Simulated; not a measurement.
# AsH2+ (singlet): wB97M-V, HSE06 over a scan of the distance As1–H3, cc-pVDZ

How well do these functionals follow the top wave-function level for AsH2+ (singlet) over a scan of the distance As1–H3?

Computed with an electronic-structure code, Gaussian basis. Level: cc-pVDZ, all electrons in the functionals.

The runs, in order: wB97M-V, HSE06, at 1.234 Å; 1.371 Å; 1.530 Å; 1.714 Å; 1.876 Å; 2.162 Å; 2.405 Å; 2.881 Å; 3.319 Å; 4.041 Å; 5.294 Å.

22 further runs of the same task are left out: 15 that didn't finish, 7 set aside as unsound or not needed. Runs told in other sessions of the task aren't counted.

**1. The geometry**

The geometry derives from a PBE0/def2-TZVP stationary point (not a proven minimum). One bond is set to the value named and the two fragments are kept rigid. No spin-orbit coupling is included. The filled d shell of As may be among the frozen orbitals whatever the setting's name suggests.

3 atoms, charge 1, spin multiplicity 1.

Atoms are counted from 1 here; the program's logs count them from 0.

Bond lengths: As1–H2 1.530 Å, As1–H3 1.530 Å. Angles: H2–As1–H3 91.0°.

No dispersion term is added; wB97M-V holds VV10 nonlocal correlation. HSE06 is the plane-wave form.

The geometry shown and the zero of energy belong to the point 1.530 Å. The yardstick, FCI, and other wave-function levels (R restricted, U unrestricted, valence and pair active spaces) come from earlier runs.

**2. wB97M-V, 1.234 Å**

in.yaml

```yaml
crystal:
  periodic: [false, false, false]
  atoms:
    - {symbol: As, position_ang: [0.000000, -0.025388, 0.002764]}
    - {symbol: H, position_ang: [0.000000, 1.047311, -1.088135]}
    - {symbol: H, position_ang: [0.000000, 0.839809, 0.882646]}
basis:
  gaussian: {orbitals: cc-pVDZ}
total_charge: 1
magnetization: {spin_polarized: true, initial_magnetization: 0}
hamiltonian: {xc: {name: wB97M-V}}
output: {forces: true, orbitals: {seedname: orbitals}}
```

Run with:

```bash
$ dft run in.yaml --threads 1 --pin off --events-out ev --progress --plain --max-ram 2393MiB
```

Standard output (excerpt; [...] marks lines left out):

```text
Functional definition: wB97M-V
  name "wB97M-V"
  cite "Mardirossian & Head-Gordon, J. Chem. Phys. 144, 214110 (2016) doi:10.1063/1.4952647"
  cite "Becke, J. Chem. Phys. 107, 8554 (1997) doi:10.1063/1.475007"
  cite "Vydrov & Van Voorhis, J. Chem. Phys. 133, 244103 (2010) doi:10.1063/1.3521275"
  # Of w^i u^j: cxij and so on, Table III.
[...]
  gx(w, u) = 1 - cx + cx01*u + cx10*w
  gss(w, u) = css00 + css04*u^4 + css10*w + css20*w^2 + css43*w^4*u^3
  gos(w, u) = cos00 + cos10*w + (cos20 + cos21*u)*w^2 + (cos60 + cos61*u)*w^6
[...]
      + integral(e_c_pw_mod_opposite_spin*gos(b97_w_opposite, b97_u_opposite)) + vv10(b, c)
415 factors; integrals over basis functions are off by at most 1.1e-3 eV
119 factors; integrals over basis functions are off by at most 3.6e-6 eV
[...]
mean field -60857.73817814 eV, -2236.4806271900 hartree, gradient 1.4e-5 eV, S^2 0.000000; 1 other end points of the search recorded, 0 dependent functions left out
[...]
reference -60857.73820446 eV, -2236.4806281572 hartree; 17, 17 occupied and 20, 20 virtual orbitals, 415 factors
Total energy: -60857.73820446 eV, -2236.4806281572 hartree
Atom 0 at     0.000000    -0.025388     0.002764 Å, force    -0.000000    -7.528998    -7.891052 eV/Å
Atom 1 at     0.000000     1.047311    -1.088135 Å, force    -0.000000    -0.102261    -0.005520 eV/Å
Atom 2 at     0.000000     0.839809     0.882646 Å, force    -0.000000     7.631260     7.896572 eV/Å
Dipole moment:    -0.000000     0.228143     0.018780 e Å
```

Run time: 6 s. Hardware: 1 thread of Arm Neoverse V1, shared host.

From the report: ⟨S²⟩ of the determinant 0.000 (pure singlet: 0.00).

**3. wB97M-V, 1.371 Å**

in.yaml

```yaml
crystal:
  periodic: [false, false, false]
  atoms:
    - {symbol: As, position_ang: [0.000000, -0.026646, 0.001485]}
    - {symbol: H, position_ang: [0.000000, 1.046053, -1.089414]}
    - {symbol: H, position_ang: [0.000000, 0.934605, 0.979051]}
basis:
  gaussian: {orbitals: cc-pVDZ}
total_charge: 1
magnetization: {spin_polarized: true, initial_magnetization: 0}
hamiltonian: {xc: {name: wB97M-V}}
output: {forces: true, orbitals: {seedname: orbitals}}
```

Launched as before.

Standard output (excerpt; [...] marks lines left out):

```text
Functional definition: wB97M-V
  name "wB97M-V"
  cite "Mardirossian & Head-Gordon, J. Chem. Phys. 144, 214110 (2016) doi:10.1063/1.4952647"
  cite "Becke, J. Chem. Phys. 107, 8554 (1997) doi:10.1063/1.475007"
  cite "Vydrov & Van Voorhis, J. Chem. Phys. 133, 244103 (2010) doi:10.1063/1.3521275"
  # Of w^i u^j: cxij and so on, Table III.
[...]
  gx(w, u) = 1 - cx + cx01*u + cx10*w
[...]
reference -60858.73507620 eV, -2236.5172625182 hartree; 17, 17 occupied and 20, 20 virtual orbitals, 415 factors
Total energy: -60858.73507620 eV, -2236.5172625182 hartree
Atom 0 at     0.000000    -0.026646     0.001485 Å, force     0.000000    -2.850444    -3.043190 eV/Å
Atom 1 at     0.000000     1.046053    -1.089414 Å, force    -0.000000    -0.067634     0.010139 eV/Å
Atom 2 at     0.000000     0.934605     0.979051 Å, force     0.000000     2.918078     3.033051 eV/Å
Dipole moment:    -0.000000     0.216200     0.008507 e Å
```

Wall time 6 s (1 thread of Arm Neoverse V1, shared host).

From the report: ⟨S²⟩ of the determinant 0.000 (pure singlet: 0.00).

**4. wB97M-V, 1.530 Å**

in.yaml

```yaml
crystal:
  periodic: [false, false, false]
  atoms:
    - {symbol: As, position_ang: [0.000000, -0.028106, 0.000000]}
    - {symbol: H, position_ang: [0.000000, 1.044592, -1.090899]}
    - {symbol: H, position_ang: [0.000000, 1.044590, 1.090902]}
basis:
  gaussian: {orbitals: cc-pVDZ}
total_charge: 1
magnetization: {spin_polarized: true, initial_magnetization: 0}
hamiltonian: {xc: {name: wB97M-V}}
output: {forces: true, orbitals: {seedname: orbitals}}
```

Same command.

Standard output (excerpt; [...] marks lines left out):

```text
Functional definition: wB97M-V
  name "wB97M-V"
  cite "Mardirossian & Head-Gordon, J. Chem. Phys. 144, 214110 (2016) doi:10.1063/1.4952647"
  cite "Becke, J. Chem. Phys. 107, 8554 (1997) doi:10.1063/1.475007"
  cite "Vydrov & Van Voorhis, J. Chem. Phys. 133, 244103 (2010) doi:10.1063/1.3521275"
  # Of w^i u^j: cxij and so on, Table III.
[...]
  gx(w, u) = 1 - cx + cx01*u + cx10*w
[...]
reference -60859.02845481 eV, -2236.5280439833 hartree; 17, 17 occupied and 20, 20 virtual orbitals, 417 factors
Total energy: -60859.02845481 eV, -2236.5280439833 hartree
Atom 0 at     0.000000    -0.028106     0.000000 Å, force    -0.000000     0.066050     0.000000 eV/Å
Atom 1 at     0.000000     1.044592    -1.090899 Å, force     0.000000    -0.033025     0.022729 eV/Å
Atom 2 at     0.000000     1.044590     1.090902 Å, force     0.000000    -0.033025    -0.022730 eV/Å
Dipole moment:     0.000000     0.207025     0.000000 e Å
```

Wall time 5.5 s (1 thread of Arm Neoverse V1, shared host).

From the report: ⟨S²⟩ of the determinant 0.000 (pure singlet: 0.00).

**5. wB97M-V, 1.714 Å**

in.yaml

```yaml
crystal:
  periodic: [false, false, false]
  atoms:
    - {symbol: As, position_ang: [0.000000, -0.029797, -0.001719]}
    - {symbol: H, position_ang: [0.000000, 1.042902, -1.092618]}
    - {symbol: H, position_ang: [0.000000, 1.171943, 1.220417]}
basis:
  gaussian: {orbitals: cc-pVDZ}
total_charge: 1
magnetization: {spin_polarized: true, initial_magnetization: 0}
hamiltonian: {xc: {name: wB97M-V}}
output: {forces: true, orbitals: {seedname: orbitals}}
```

Same command.

Standard output (excerpt; [...] marks lines left out):

```text
Functional definition: wB97M-V
  name "wB97M-V"
  cite "Mardirossian & Head-Gordon, J. Chem. Phys. 144, 214110 (2016) doi:10.1063/1.4952647"
  cite "Becke, J. Chem. Phys. 107, 8554 (1997) doi:10.1063/1.475007"
  cite "Vydrov & Van Voorhis, J. Chem. Phys. 133, 244103 (2010) doi:10.1063/1.3521275"
  # Of w^i u^j: cxij and so on, Table III.
[...]
  gx(w, u) = 1 - cx + cx01*u + cx10*w
[...]
reference -60858.77910163 eV, -2236.5188804227 hartree; 17, 17 occupied and 20, 20 virtual orbitals, 416 factors
Total energy: -60858.77910163 eV, -2236.5188804227 hartree
Atom 0 at     0.000000    -0.029797    -0.001719 Å, force     0.000000     1.626769     1.651516 eV/Å
Atom 1 at     0.000000     1.042902    -1.092618 Å, force    -0.000000     0.000248     0.031163 eV/Å
Atom 2 at     0.000000     1.171943     1.220417 Å, force    -0.000000    -1.627018    -1.682678 eV/Å
Dipole moment:     0.000000     0.204776    -0.002655 e Å
```

Run time: 5.5 s. Hardware: 1 thread of Arm Neoverse V1, shared host.

From the report: ⟨S²⟩ of the determinant 0.000 (pure singlet: 0.00).

From 1.530 Å: +24.1 kJ/mol.

**6. wB97M-V, 1.876 Å**

in.yaml

```yaml
crystal:
  periodic: [false, false, false]
  atoms:
    - {symbol: As, position_ang: [0.000000, -0.031285, -0.003233]}
    - {symbol: H, position_ang: [0.000000, 1.041414, -1.094132]}
    - {symbol: H, position_ang: [0.000000, 1.284038, 1.334415]}
basis:
  gaussian: {orbitals: cc-pVDZ}
total_charge: 1
magnetization: {spin_polarized: true, initial_magnetization: 0}
hamiltonian: {xc: {name: wB97M-V}}
output: {orbitals: {seedname: orbitals}}
```

Launched as before.

Standard output (excerpt; [...] marks lines left out):

```text
Functional definition: wB97M-V
  name "wB97M-V"
  cite "Mardirossian & Head-Gordon, J. Chem. Phys. 144, 214110 (2016) doi:10.1063/1.4952647"
  cite "Becke, J. Chem. Phys. 107, 8554 (1997) doi:10.1063/1.475007"
  cite "Vydrov & Van Voorhis, J. Chem. Phys. 133, 244103 (2010) doi:10.1063/1.3521275"
  # Of w^i u^j: cxij and so on, Table III.
[...]
  gx(w, u) = 1 - cx + cx01*u + cx10*w
[...]
417 factors; integrals over basis functions are off by at most 1.1e-3 eV
118 factors; integrals over basis functions are off by at most 6.4e-6 eV
[...]
mean field -60858.32285841 eV, -2236.5021137939 hartree, gradient 1.6e-5 eV, S^2 0.000000; 1 other end points of the search recorded, 0 dependent functions left out
reference -60858.32288586 eV, -2236.5021148025 hartree; 17, 17 occupied and 20, 20 virtual orbitals, 417 factors
Total energy: -60858.32288586 eV, -2236.5021148025 hartree
```

Run time: 4.6 s. Hardware: 1 thread of Arm Neoverse V1, shared host.

From the report: ⟨S²⟩ of the determinant 0.000 (pure singlet: 0.00).

From 1.530 Å: +68.1 kJ/mol.

**7. wB97M-V, 2.162 Å**

in.yaml

```yaml
crystal:
  periodic: [false, false, false]
  atoms:
    - {symbol: As, position_ang: [0.000000, -0.033912, -0.005904]}
    - {symbol: H, position_ang: [0.000000, 1.038787, -1.096803]}
    - {symbol: H, position_ang: [0.000000, 1.481935, 1.535670]}
basis:
  gaussian: {orbitals: cc-pVDZ}
total_charge: 1
magnetization: {spin_polarized: true, initial_magnetization: 0}
hamiltonian: {xc: {name: wB97M-V}}
output: {forces: true, orbitals: {seedname: orbitals}}
```

Same command.

Standard output (excerpt; [...] marks lines left out):

```text
Functional definition: wB97M-V
  name "wB97M-V"
  cite "Mardirossian & Head-Gordon, J. Chem. Phys. 144, 214110 (2016) doi:10.1063/1.4952647"
  cite "Becke, J. Chem. Phys. 107, 8554 (1997) doi:10.1063/1.475007"
  cite "Vydrov & Van Voorhis, J. Chem. Phys. 133, 244103 (2010) doi:10.1063/1.3521275"
  # Of w^i u^j: cxij and so on, Table III.
[...]
  gx(w, u) = 1 - cx + cx01*u + cx10*w
[...]
reference -60857.35952534 eV, -2236.4667119562 hartree; 17, 17 occupied and 20, 20 virtual orbitals, 416 factors
Total energy: -60857.35952534 eV, -2236.4667119562 hartree
Atom 0 at     0.000000    -0.033912    -0.005904 Å, force    -0.000000     2.309239     2.423301 eV/Å
Atom 1 at     0.000000     1.038787    -1.096803 Å, force     0.000000     0.048909     0.034451 eV/Å
Atom 2 at     0.000000     1.481935     1.535670 Å, force    -0.000000    -2.358148    -2.457753 eV/Å
Dipole moment:     0.000000     0.243147     0.034847 e Å
```

Run time: 6.5 s. Hardware: 1 thread of Arm Neoverse V1, shared host.

From the report: ⟨S²⟩ of the determinant 0.000 (pure singlet: 0.00).

From 1.530 Å: +161.0 kJ/mol.

**8. wB97M-V, 2.405 Å**

in.yaml

```yaml
crystal:
  periodic: [false, false, false]
  atoms:
    - {symbol: As, position_ang: [0.000000, -0.036144, -0.008174]}
    - {symbol: H, position_ang: [0.000000, 1.036555, -1.099073]}
    - {symbol: H, position_ang: [0.000000, 1.650078, 1.706667]}
basis:
  gaussian: {orbitals: cc-pVDZ}
total_charge: 1
magnetization: {spin_polarized: true, initial_magnetization: 0}
hamiltonian: {xc: {name: wB97M-V}}
output: {forces: true, orbitals: {seedname: orbitals}}
```

Launched as before.

Standard output:

```text
Functional definition: wB97M-V
  name "wB97M-V"
  cite "Mardirossian & Head-Gordon, J. Chem. Phys. 144, 214110 (2016) doi:10.1063/1.4952647"
  cite "Becke, J. Chem. Phys. 107, 8554 (1997) doi:10.1063/1.475007"
  cite "Vydrov & Van Voorhis, J. Chem. Phys. 133, 244103 (2010) doi:10.1063/1.3521275"
  # Of w^i u^j: cxij and so on, Table III.
  parameter omega = 0.3/bohr
  parameter cx = 0.15
  parameter cx01 = 1.007
  parameter cx10 = 0.259
  parameter css00 = 0.443
  parameter css04 = -1.437
  parameter css10 = -4.535
  parameter css20 = -3.390
  parameter css43 = 4.278
  parameter cos00 = 1.000
  parameter cos10 = 1.358
  parameter cos20 = 2.924
  parameter cos21 = -8.812
  parameter cos60 = -1.390
  parameter cos61 = 9.142
  parameter b = 6.0
  parameter c = 0.01
  gx(w, u) = 1 - cx + cx01*u + cx10*w
  gss(w, u) = css00 + css04*u^4 + css10*w + css20*w^2 + css43*w^4*u^3
  gos(w, u) = cos00 + cos10*w + (cos20 + cos21*u)*w^2 + (cos60 + cos61*u)*w^6
  exchange = spin_sum(e_x_unif_sr(omega)*gx(b97_w, b97_u_x)) + cx*exact_x_sr(omega) + exact_x_lr(omega)
  correlation = spin_sum(e_c_pw_mod_same_spin*gss(b97_w, b97_u_same))
      + integral(e_c_pw_mod_opposite_spin*gos(b97_w_opposite, b97_u_opposite)) + vv10(b, c)
415 factors; integrals over basis functions are off by at most 1.0e-3 eV
118 factors; integrals over basis functions are off by at most 1.4e-5 eV
mean field evaluation 1: about -60856.3634 eV, gradient 4.5e0 eV
mean field evaluation 2: about -60856.5102 eV, gradient 2.4e0 eV
mean field evaluation 4: about -60856.5545 eV, gradient 4.4e-1 eV
mean field evaluation 8: about -60856.5632 eV, gradient 1.8e-2 eV
mean field evaluation 16: about -60856.5632 eV, gradient 4.1e-5 eV
mean field evaluation 32: about -60856.6048 eV, gradient 5.8e-7 eV
mean field -60856.60477094 eV, -2236.4389752438 hartree, gradient 5.4e-7 eV, S^2 0.250407; 5 other end points of the search recorded, 0 dependent functions left out
the calculation of the forces begins
reference -60856.60479931 eV, -2236.4389762864 hartree; 17, 17 occupied and 20, 20 virtual orbitals, 415 factors
Total energy: -60856.60479931 eV, -2236.4389762864 hartree
Atom 0 at     0.000000    -0.036144    -0.008174 Å, force    -0.000000     1.594366     1.705965 eV/Å
Atom 1 at     0.000000     1.036555    -1.099073 Å, force     0.000000     0.056527     0.026160 eV/Å
Atom 2 at     0.000000     1.650078     1.706667 Å, force    -0.000000    -1.650893    -1.732124 eV/Å
Dipole moment:    -0.000000     0.274858     0.067884 e Å
```

Run time: 17 s. Hardware: 1 thread of Arm Neoverse V1, shared host.

From the report: ⟨S²⟩ of the determinant 0.250 (pure singlet: 0.00).

From 1.530 Å: +233.8 kJ/mol.

(Part 1 of 3 ends here.)
